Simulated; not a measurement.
# LuB2O3: what a guessed cell relaxes into, part 3 of 3

The task: take a trial cell of LuB2O3 to zero force and stress.

DFT PBE, scalar-relativistic, plane waves, PAW. The steps go on from the part before.

**5. Changing settings: pseudopotentials.kind nc, pseudopotentials.accuracy standard, occupations.method cold, occupations.width 0.025, chi_scale 0.1, ecutwfc left out**

The input, input.yaml:

```yaml
crystal:
  lattice:
    - [4.5520210407, 0.0, 0.0]
    - [-2.2760105204, 3.9421658598, 0.0]
    - [0.0, 0.0, 4.2067392865]
  atoms:
    - { symbol: Lu, position: [0.0, 0.0, 0.099017753] }
    - { symbol: B, position: [0.6666666667, 0.3333333333, 0.7244160263] }
    - { symbol: B, position: [0.3333333333, 0.6666666667, 0.7244160263] }
    - { symbol: O, position: [0.0, 0.5, 0.8740483681] }
    - { symbol: O, position: [0.5, 0.0, 0.8740483681] }
    - { symbol: O, position: [0.5, 0.5, 0.8740483681] }
kpoints:
  mp_grid: { grid: [12, 12, 10] }
hamiltonian:
  xc: pbe
  pseudopotentials: { kind: nc, accuracy: standard }
scf:
  occupations: { method: cold, width: 0.025 }
  initial_density: { chi_scale: 0.1 }
output:
  forces: true
  eigenvalues: true
  stress: true
```

Run with:

```sh
> dft run input.yaml --threads 1 --pin off --max-ram 2048MiB --backend cpu --events-out ev --progress --plain --runs-dir out
```

Standard output (excerpt; [...] marks lines left out):

```text
Warning: RAYON_NUM_THREADS=1 ignored (pool sized by the plan → 1); use --threads N
[...]
Pseudopotentials: kind: nc
Pseudopotential: Lu, nc, valence charge 25, recommended cutoff 1360.569312 eV (normal), Lu.nc.paw (PseudoDojo's, or run here from an input of PseudoDojo's; its table is named by hamiltonian.pseudopotentials.accuracy)
[...]
  atom   3  B      0.00000000    -0.00000000     0.02997813
  atom   4  O      0.00000000    -0.00000000    -0.01672164
  atom   5  O     -0.00000000     0.00000000    -0.01672164
  atom   6  O      0.00000000     0.00000000    -0.01672164
[...]
--- Stress (GPa, compression-positive) ---
       -0.689708       0.000000       0.000000
        0.000000      -0.689708       0.000000
        0.000000       0.000000      -0.079636
  P = ⅓ Tr σ = -0.4864 GPa (-4.864 kbar)
--- Band table (eV; the first three rows and the last of 114) ---
[...]
```

It took 2.6 min on 1 thread of Arm Neoverse V1, shared host; peak memory 1 GiB.

```
    run     ending   energy change  pressure (GPa)  gap (eV)  force (eV/Å)  cycles     time
 step 4  converged               -             0.0      0.00          0.00       -  3.9 min
variant  converged  not comparable            -0.5      0.00          0.03      11  2.6 min
```

After a change of potentials the difference of the totals has no physical meaning; the pressure goes from 0.0 to -0.5 GPa and the largest force goes from 0.00 to 0.03 eV/Å. The smearing and cutoff changed too.

**6. Outcome**

This closing draws on all 3 parts. Changes of volume or cell count from the first structure of part 1.

| quantity | value |
| --- | --- |
| symmetry at the end (tolerance 0.05 Å) | space group P6mm (No. 183) |
| conventional cell | a = 4.552 Å, b = 4.552 Å, c = 4.207 Å, α = 90.00°, β = 90.00°, γ = 120.00° |
| volume | 12.58 Å³/atom |
| energy over the elements (uncorrected; H, N, O, F and Cl as molecules) | -1.49 eV/atom |
| gap on the mesh | none (metal) |

**Reading.** The space group P6mm (No. 183) is kept, and the volume per atom grows by 12.4 % from the first guess. It lies below the elements, which doesn't yet make it stable: competing phases were not computed in this session. No finished test with a distortion of lower symmetry is shown, so the end may be a saddle point. Spin-orbit coupling is left out for Lu. The final runs have no spin polarisation, so no magnetic state was tried and one may lie lower.
